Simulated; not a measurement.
# TiSi: symmetry broken, then relaxed, part 2 of 2

The task, for TiSi: break the symmetry and see whether a relaxation comes back.

DFT PBEsol, scalar-relativistic, plane waves, PAW. Earlier steps stand in the parts before.

## (8) The disturbed cell, one point

input.yaml

```yaml
crystal:
  lattice:
    - [6.451812862, 0.0, 0.0]
    - [0.0, 3.6224438893, 0.0]
    - [0.0, 0.0, 4.9637974124]
  atoms:
    - { symbol: Ti, position: [0.6736937271, 0.2374814525, 0.3646644252] }
    - { symbol: Ti, position: [0.3408175945, 0.8376298325, 0.6708687472] }
    - { symbol: Ti, position: [0.8214691657, 0.7374814525, 0.8646644252] }
    - { symbol: Ti, position: [0.1736937271, 0.2374814525, 0.123491184] }
    - { symbol: Si, position: [0.5417025764, 0.2374814525, 0.8477050458] }
    - { symbol: Si, position: [0.4534603164, 0.7374814525, 0.1404505634] }
    - { symbol: Si, position: [0.9534603164, 0.7374814525, 0.3477050458] }
    - { symbol: Si, position: [0.0417025764, 0.2374814525, 0.6404505634] }
basis:
  ecutwfc: 420
kpoints:
  mp_grid: { grid: [6, 10, 8] }
hamiltonian:
  xc: pbesol
scf:
  occupations: { method: gaussian, width: 0.15 }
output:
  forces: true
  stress: true
  eigenvalues: true
```

On the command line:

```
> dft run input.yaml --threads 2 --pin off --max-ram 5120MiB --backend cpu --events-out ev --progress --plain --runs-dir out
```

The log of the run (excerpt; [...] marks lines left out):

```text
Warning: RAYON_NUM_THREADS=2 ignored (pool sized by the plan → 2); use --threads N
[...]
Pseudopotentials: kind: paw
Pseudopotential: Ti, paw, valence charge 12, recommended cutoff 420 eV (normal), Ti.paw
Pseudopotential: Si, paw, valence charge 4, recommended cutoff 420 eV (normal), Si.paw
Functional definition: PBEsol
[...]
Crystal: 8 atoms, lattice volume = 116.011 Å³
Basis set: ecut = 420 eV, 2265 PW (Γ), exchange–correlation on 90×50×72 points (8 copies of the dense FFT grid, shifted against one another)
Bands: 40, of which v1, the nominal top of the filled ones, is band 32 counted from 1 (31 counted from 0)
Symmetry: 1 space group operations
Space group: P1 (ITA 1), of the structure as read, at distance tolerance 4.9e-5 Å
k-points: 244 of 480 (time reversal used)
[...]
SCF converged after 7 iterations
Free energy (F): -12386.966630 eV
[...]
E sigma→0 (E₀):  -12386.951390 eV
Entropy (-TS):   -0.030481 eV (-3.810 meV/atom)
Fermi energy:    13.107689 eV
[...]
--- Forces (eV/Å), atoms counted from 1 ---
  atom   1  Ti     0.30101758     0.25875165     0.41675530
  atom   2  Ti    -2.98247629    -5.17465248    -4.19074699
  atom   3  Ti    -0.10218657     0.08233535     0.29791230
  atom   4  Ti     0.11168439     0.20535347     0.18850945
  atom   5  Si     2.48099540     3.32439248     1.70905194
  atom   6  Si     0.27561664     0.11870808     1.39323817
  atom   7  Si     0.13733851     0.09370298     0.15121062
  atom   8  Si    -0.22199443     1.09141063     0.03405105
[...]
--- Stress (GPa, compression-positive) ---
        5.001344       3.784646       4.388095
        3.784646       5.977585       3.375799
        4.388094       3.375799       3.912861
  P = ⅓ Tr σ = 4.9639 GPa (49.639 kbar)
--- Band table (eV; the first three rows and the last of 244) ---
[...]
```

Wall time 66 s (2 threads of Arm Neoverse V1, shared host); peak memory 0.97 GiB.

## (9) Changing settings: mixing.algorithm broyden, mixing.beta 0.2

Changes to input.yaml since step 8:

```diff
@@ -22,5 +22,6 @@
   occupations: { method: gaussian, width: 0.15 }
+  mixing: { algorithm: broyden, beta: 0.2 }
 output:
   forces: true
+  eigenvalues: true
   stress: true
-  eigenvalues: true
```

On the command line:

```
> dft run input.yaml --threads 2 --pin off --max-ram 5120MiB --backend cpu --events-out ev --progress --plain --runs-dir out
```

The log of the run (excerpt; [...] marks lines left out):

```text
Warning: RAYON_NUM_THREADS=2 ignored (pool sized by the plan → 2); use --threads N
[...]
[... 4 set-up lines as earlier in the session ...]
[...]
Crystal: 8 atoms, lattice volume = 116.011 Å³
Basis set: ecut = 420 eV, 2265 PW (Γ), exchange–correlation on 90×50×72 points (8 copies of the dense FFT grid, shifted against one another)
Bands: 40, of which v1, the nominal top of the filled ones, is band 32 counted from 1 (31 counted from 0)
[... 2 set-up lines as earlier in the session ...]
k-points: 244 of 480 (time reversal used)
[...]
Free energy (F): -12386.966630 eV
[...]
E sigma→0 (E₀):  -12386.951390 eV
Entropy (-TS):   -0.030481 eV (-3.810 meV/atom)
Fermi energy:    13.107687 eV
[...]
--- Forces (eV/Å), atoms counted from 1 ---
  atom   1  Ti     0.30102553     0.25875667     0.41678561
  atom   2  Ti    -2.98250151    -5.17469970    -4.19078231
  atom   3  Ti    -0.10219733     0.08235062     0.29788478
  atom   4  Ti     0.11167476     0.20535874     0.18850676
  atom   5  Si     2.48101962     3.32441172     1.70905011
  atom   6  Si     0.27562345     0.11870819     1.39323968
  atom   7  Si     0.13732657     0.09370050     0.15122573
  atom   8  Si    -0.22200557     1.09141312     0.03404431
[...]
--- Stress (GPa, compression-positive) ---
        5.001441       3.784644       4.388110
        3.784645       5.977765       3.375797
        4.388115       3.375802       3.912731
  P = ⅓ Tr σ = 4.9640 GPa (49.640 kbar)
--- Band table (eV; the first three rows and the last of 244) ---
[...]
```

Run time: 81 s. Hardware: 2 threads of Arm Neoverse V1, shared host; peak memory 0.97 GiB.

| run | ending | energy change | pressure (GPa) | gap (eV) | force (eV/Å) | cycles | time |
| --- | --- | --- | --- | --- | --- | --- | --- |
| step 8 | converged | 0 | 5.0 | 0.00 | 7.30 | 7 | 66 s |
| variant | converged | 0.0 meV/atom | 5.0 | 0.00 | 7.30 | 10 | 81 s |

The changed mixing doesn't alter the result here (within 0.5 meV/atom). Cost: 10 SCF cycles against 7.

## (10) Relaxing from there

Changes to input.yaml since step 8:

```diff
@@ -26 +26,5 @@
   eigenvalues: true
+relax:
+  adjacent_minimum: "off"
+  f_tol: 0.01
+  max_steps: 80
```

On the command line:

```
> dft run input.yaml --threads 2 --pin off --max-ram 5120MiB --backend cpu --events-out ev --progress --plain --runs-dir out
```

The log of the run (excerpt; [...] marks lines left out):

```text
Warning: output.stress: scf.convergence.dr2_threshold = 1e-7 eV (the SCF's general default) is looser than the 8e-10 eV advised for a printed stress (1e-10 eV for each atom of the cell: 8). What an SCF threshold leaves in a stress goes as its square root, and in the free energy as the [...]
Warning: RAYON_NUM_THREADS=2 ignored (pool sized by the plan → 2); use --threads N
[...]
[... 4 set-up lines as earlier in the session ...]
[...]
Crystal: 8 atoms, lattice volume = 116.011 Å³
Basis set: ecut = 420 eV, 2265 PW (Γ), exchange–correlation on 90×50×72 points (8 copies of the dense FFT grid, shifted against one another)
Bands: 40, of which v1, the nominal top of the filled ones, is band 32 counted from 1 (31 counted from 0)
[... 2 set-up lines as earlier in the session ...]
[...]
  atom   8  Si     0.00289427     0.00032727    -0.00229605
[...]
--- Stress (GPa, compression-positive) ---
        0.044400      -0.000225      -0.000198
       -0.000225      -0.055551      -0.000013
       -0.000198      -0.000013       0.034213
  P = ⅓ Tr σ = 0.0077 GPa (0.077 kbar)
--- Band table (eV; the first three rows and the last of 244) ---
[...]
--- Relaxed structure (5 steps of the walk, 5 accepted, 0 SCFs on fresh bases) ---
  F+E_penalty+E_count = -12388.40288331 eV   max|allowed force component| = 2.894e-3 eV/Å
  atoms:
    - { symbol: Ti, position: [0.6761285215763231, 0.24999005583767855, 0.3706441138499168] }
    - { symbol: Ti, position: [0.32386212953039173, 0.7500185241945637, 0.6293597241792295] }
    - { symbol: Ti, position: [0.823882051638456, 0.7500150442016369, 0.8706500225492243] }
    - { symbol: Ti, position: [0.17612716987137217, 0.24999118500184514, 0.12935903616767208] }
    - { symbol: Si, position: [0.5440825188128195, 0.2500001270375461, 0.8536001742296526] }
    - { symbol: Si, position: [0.4559309844916972, 0.7499956390386756, 0.14637602500912003] }
    - { symbol: Si, position: [0.955931601965237, 0.7499896052261912, 0.3535985606079843] }
    - { symbol: Si, position: [0.044055022113703136, 0.24999981946186264, 0.6464123434071999] }
```

It took 5.9 min on 2 threads of Arm Neoverse V1, shared host; peak memory 1 GiB.

Step by step:

| step | E - E(step 1) (eV/cell) | largest force component (eV/Å) |
| --- | --- | --- |
| 1 | 0.0000 | 5.1748 |
| 2 | -1.1219 | 2.2536 |
| 3 | -1.4360 | 0.0360 |
| 4 | -1.4360 | 0.0359 |
| 5 | -1.4363 | 0.0029 |

Step 1 is the start.

## (11) Variant: mp_grid.shift [0.5, 0.5, 0.5]

input.yaml

```yaml
crystal:
  lattice:
    - [6.451812862, 0.0, 0.0]
    - [0.0, 3.6224438893, 0.0]
    - [0.0, 0.0, 4.9637974124]
  atoms:
    - { symbol: Ti, position: [0.6761285216, 0.2499900558, 0.3706441138] }
    - { symbol: Ti, position: [0.3238621295, 0.7500185242, 0.6293597242] }
    - { symbol: Ti, position: [0.8238820516, 0.7500150442, 0.8706500225] }
    - { symbol: Ti, position: [0.1761271699, 0.249991185, 0.1293590362] }
    - { symbol: Si, position: [0.5440825188, 0.250000127, 0.8536001742] }
    - { symbol: Si, position: [0.4559309845, 0.749995639, 0.146376025] }
    - { symbol: Si, position: [0.955931602, 0.7499896052, 0.3535985606] }
    - { symbol: Si, position: [0.0440550221, 0.2499998195, 0.6464123434] }
basis:
  ecutwfc: 420
kpoints:
  mp_grid: { grid: [6, 10, 8], shift: [0.5, 0.5, 0.5] }
hamiltonian:
  xc: pbesol
scf:
  occupations: { method: gaussian, width: 0.15 }
output:
  forces: true
  eigenvalues: true
  stress: true
```

On the command line:

```
> dft run input.yaml --threads 2 --pin off --max-ram 5120MiB --backend cpu --events-out ev --progress --plain --runs-dir out
```

The log of the run (excerpt; [...] marks lines left out):

```text
Warning: at least one further symmetry operation maps every atom of the structure, as the run holds it, onto an atom to within 3.70e-5 (fractional), and is not used: no operation is sought that the atoms, as the run holds them, miss by more than 2.00e-5, twice crystal.symmetry.tolerance [...]
Warning: RAYON_NUM_THREADS=2 ignored (pool sized by the plan → 2); use --threads N
[...]
[... 4 set-up lines as earlier in the session ...]
[...]
Crystal: 8 atoms, lattice volume = 116.011 Å³
Basis set: ecut = 420 eV, 2265 PW (Γ), exchange–correlation on 90×50×72 points (8 copies of the dense FFT grid, shifted against one another)
Bands: 40, of which v1, the nominal top of the filled ones, is band 32 counted from 1 (31 counted from 0)
[... 2 set-up lines as earlier in the session ...]
[...]
SCF iter   7: F=-12388.403575 eV  HF=-12388.403575 eV  |F-HF|=1.27e-9  |Δ(HF+E_count)|=   6.56e-8  Δρ=2.32e-6  dr2=5.28e-9  ethr=1.56e-10  ⟨swp⟩=9.4  Hψ=39126  notcnv=0
[...]
SCF converged after 7 iterations
Free energy (F): -12388.403575 eV
[...]
E sigma→0 (E₀):  -12388.391715 eV
Entropy (-TS):   -0.023720 eV (-2.965 meV/atom)
Fermi energy:    13.147202 eV
[...]
--- Forces (eV/Å), atoms counted from 1 ---
  atom   1  Ti    -0.00381753     0.00019983     0.00885053
  atom   2  Ti     0.00436856    -0.00075145    -0.00967510
  atom   3  Ti     0.00282080    -0.00061550     0.00908924
  atom   4  Ti    -0.00343494     0.00015159    -0.00910006
  atom   5  Si     0.00440939     0.00042274    -0.00744392
  atom   6  Si    -0.00524699    -0.00002204     0.00853064
  atom   7  Si    -0.00525085     0.00029309    -0.00650464
  atom   8  Si     0.00615161     0.00032184     0.00625352
[...]
--- Stress (GPa, compression-positive) ---
        0.103106      -0.000241      -0.000217
       -0.000241      -0.184903      -0.000010
       -0.000217      -0.000010       0.080336
  P = ⅓ Tr σ = -0.0005 GPa (-0.005 kbar)
--- Band table (eV; the first three rows and the last of 240) ---
[...]
```

Run time: 65 s. Hardware: 2 threads of Arm Neoverse V1, shared host; peak memory 0.97 GiB.

| run | ending | energy change | pressure (GPa) | gap (eV) | force (eV/Å) | cycles | time |
| --- | --- | --- | --- | --- | --- | --- | --- |
| step 10 | converged | 0 | 0.0 | 0.00 | 0.00 | - | 5.9 min |
| variant | converged | -0.1 meV/atom | 0.0 | 0.00 | 0.01 | 7 | 65 s |

Changing the k-point mesh hardly moves the energy: -0.1 meV/atom.

## (12) Outcome

What follows sums up all 2 parts. Changes of volume or cell count from the first structure of part 1.

| quantity | value |
| --- | --- |
| cost of the disturbance (symmetry broken, then relaxed, step 3) | 3.8 meV/atom |
| end of the relaxation, from the reference (symmetry broken, then relaxed, step 3) | -0.0 meV/atom |
| final space group (symmetry broken, then relaxed, step 3) | Pnma (tolerance 0.05 Å; reference Pnma) |
| volume change (symmetry broken, then relaxed, step 3) | -0.00 % |
| cost of the disturbance (symmetry broken, then relaxed, step 7) | 179.5 meV/atom |
| end of the relaxation, from the reference (symmetry broken, then relaxed, step 7) | -0.0 meV/atom |
| final space group (symmetry broken, then relaxed, step 7) | Pnma (tolerance 0.05 Å; reference Pnma) |
| step 6, run with occupations.method fermi_dirac, occupations.width 0.05 (against step 5) | -0.1 meV/atom |
| step 9, run with mixing.algorithm broyden, mixing.beta 0.2 (against step 8) | 0.0 meV/atom |
| step 11, run with mp_grid.shift [0.5, 0.5, 0.5] (against step 10) | -0.1 meV/atom |

What this shows: Symmetry broken, then relaxed, step 3: the relaxation returns to the undisturbed structure, within 1.5 meV/atom: a sign of a true local minimum against this disturbance. Symmetry broken, then relaxed, step 7: it comes back to the reference (within 1.5 meV/atom), so the structure resists this disturbance.
